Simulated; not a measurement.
# TiRe: a trial structure relaxed, part 2 of 2

Where does TiRe go from the start given, structure reported for this formula (Pm-3m, No. 221)?

DFT r2SCAN, scalar-relativistic, plane waves, PAW.

### Step 4. Changing settings: mp_grid.grid [27, 27, 27], preconditioner kerker

Input file input.yaml:

```yaml
crystal:
  lattice:
    - [3.1032217001, 0.0, 0.0]
    - [0.0, 3.1032217001, 0.0]
    - [0.0, 0.0, 3.1032217001]
  atoms:
    - { symbol: Ti, position: [0.5, 0.5, 0.5] }
    - { symbol: Re, position: [0.0, 0.0, 0.0] }
basis:
  ecutwfc: 500
kpoints:
  mp_grid: { grid: [27, 27, 27] }
hamiltonian:
  xc: r2scan
scf:
  occupations: { method: gaussian, width: 0.1 }
  mixing: { preconditioner: kerker }
output:
  forces: true
  eigenvalues: true
  stress: true
```

Started as:

```bash
$ dft run input.yaml --threads 1 --pin off --max-ram 2560MiB --backend cpu --events-out ev --progress --plain --runs-dir out
```

What it wrote, shortened:

```text
Warning: RAYON_NUM_THREADS=1 ignored (pool sized by the plan → 1); use --threads N
[...]
Pseudopotentials: kind: paw
Pseudopotential: Ti, paw, valence charge 12, recommended cutoff 500 eV (meta_gga), Ti.paw
Pseudopotential: Re, paw, valence charge 15, recommended cutoff 500 eV (meta_gga), Re.paw
Functional definition: r2SCAN
[...]
Crystal: 2 atoms, lattice volume = 29.884 Å³
Basis set: ecut = 500 eV, 751 PW (Γ), exchange–correlation on 96×96×96 points (64 copies of the dense FFT grid, shifted against one another)
Bands: 18, of which v1, the nominal top of the filled ones, is band 14 counted from 1 (13 counted from 0)
Symmetry: 48 space group operations
Space group: Pm-3m (ITA 221), of the structure as read, at distance tolerance 3.1e-5 Å
k-points: 560 of 19683
[...]
SCF iter   1: F=—  HF=-13386.070243 eV  |F-HF|=—  |Δ(HF+E_count)|=         —  Δρ=3.16e-2  dr2=4.89e-1  dr2_τ=1.22e-1  ethr=1.77e-3  ⟨swp⟩=4.7  Hψ=41750  notcnv=0
[...]
SCF iter   7: F=-13386.059567 eV  HF=-13386.059567 eV  |F-HF|=1.13e-8  |Δ(HF+E_count)|=   2.22e-7  Δρ=1.08e-5  dr2=2.81e-8  dr2_τ=2.27e-9  ethr=3.70e-10  ⟨swp⟩=5.7  Hψ=41821  notcnv=0
[...]
SCF converged after 7 iterations
Free energy (F): -13386.059567 eV
[...]
E sigma→0 (E₀):  -13386.055944 eV
Entropy (-TS):   -0.007245 eV (-3.622 meV/atom)
Fermi energy:    19.024258 eV
[...]
--- Forces (eV/Å), atoms counted from 1 ---
  atom   1  Ti     0.00000000    -0.00000000     0.00000000
  atom   2  Re    -0.00000000    -0.00000000    -0.00000000
[...]
--- Stress (GPa, compression-positive) ---
        0.001554      -0.000000       0.000000
        0.000000       0.001554       0.000000
        0.000000       0.000000       0.001554
  P = ⅓ Tr σ = 0.0016 GPa (0.016 kbar)
--- Band table (eV; the first three rows and the last of 560) ---
  k-point 0: bands = ["-61.8871", "-39.3073", "-23.1092", "-23.1092", "-23.1092", "-14.4105", "-14.4105", "-14.4105", "10.9533", "14.7026", "14.7026", "19.0619", "19.0619", "19.0619", "22.3361", "22.3361", "24.1112", "24.1112"]
[...]
```

Run time: 61 s. Hardware: 1 thread of Arm Neoverse N1, shared host; peak memory 0.63 GiB.

| run | ending | energy change | pressure (GPa) | gap (eV) | force (eV/Å) | cycles | time |
| --- | --- | --- | --- | --- | --- | --- | --- |
| step 3 | converged | 0 | 0.0 | 0.00 | 0.00 | - | 2.4 min |
| variant | converged | +0.3 meV/atom | 0.0 | 0.00 | 0.00 | 7 | 61 s |

Changing the k-point mesh and mixing leaves the energy as it was (+0.3 meV/atom).

### Step 5. Results

The summary covers parts 1 to 2. Changes of volume or cell count from the first structure of part 1.

Formation energies count from the elements, computed with the same settings in runs not shown here.

```
                          quantity                                                                      value
                              cell  a = 3.103 Å, b = 3.103 Å, c = 3.103 Å, α = 90.00°, β = 90.00°, γ = 90.00°
                       space group                                                            Pm-3m (No. 221)
                            volume                                                              14.94 Å³/atom
                   gap on the mesh                                                               none (metal)
formation energy from the elements                                                             -0.437 eV/atom
```

In words: The space group stayed Pm-3m, and from the first guess the volume went from 15.16 to 14.94 Å³/atom. With -0.44 eV/atom it lies under the elements, which doesn't yet make it stable against other compounds of them. Spin-orbit coupling is left out for Re.
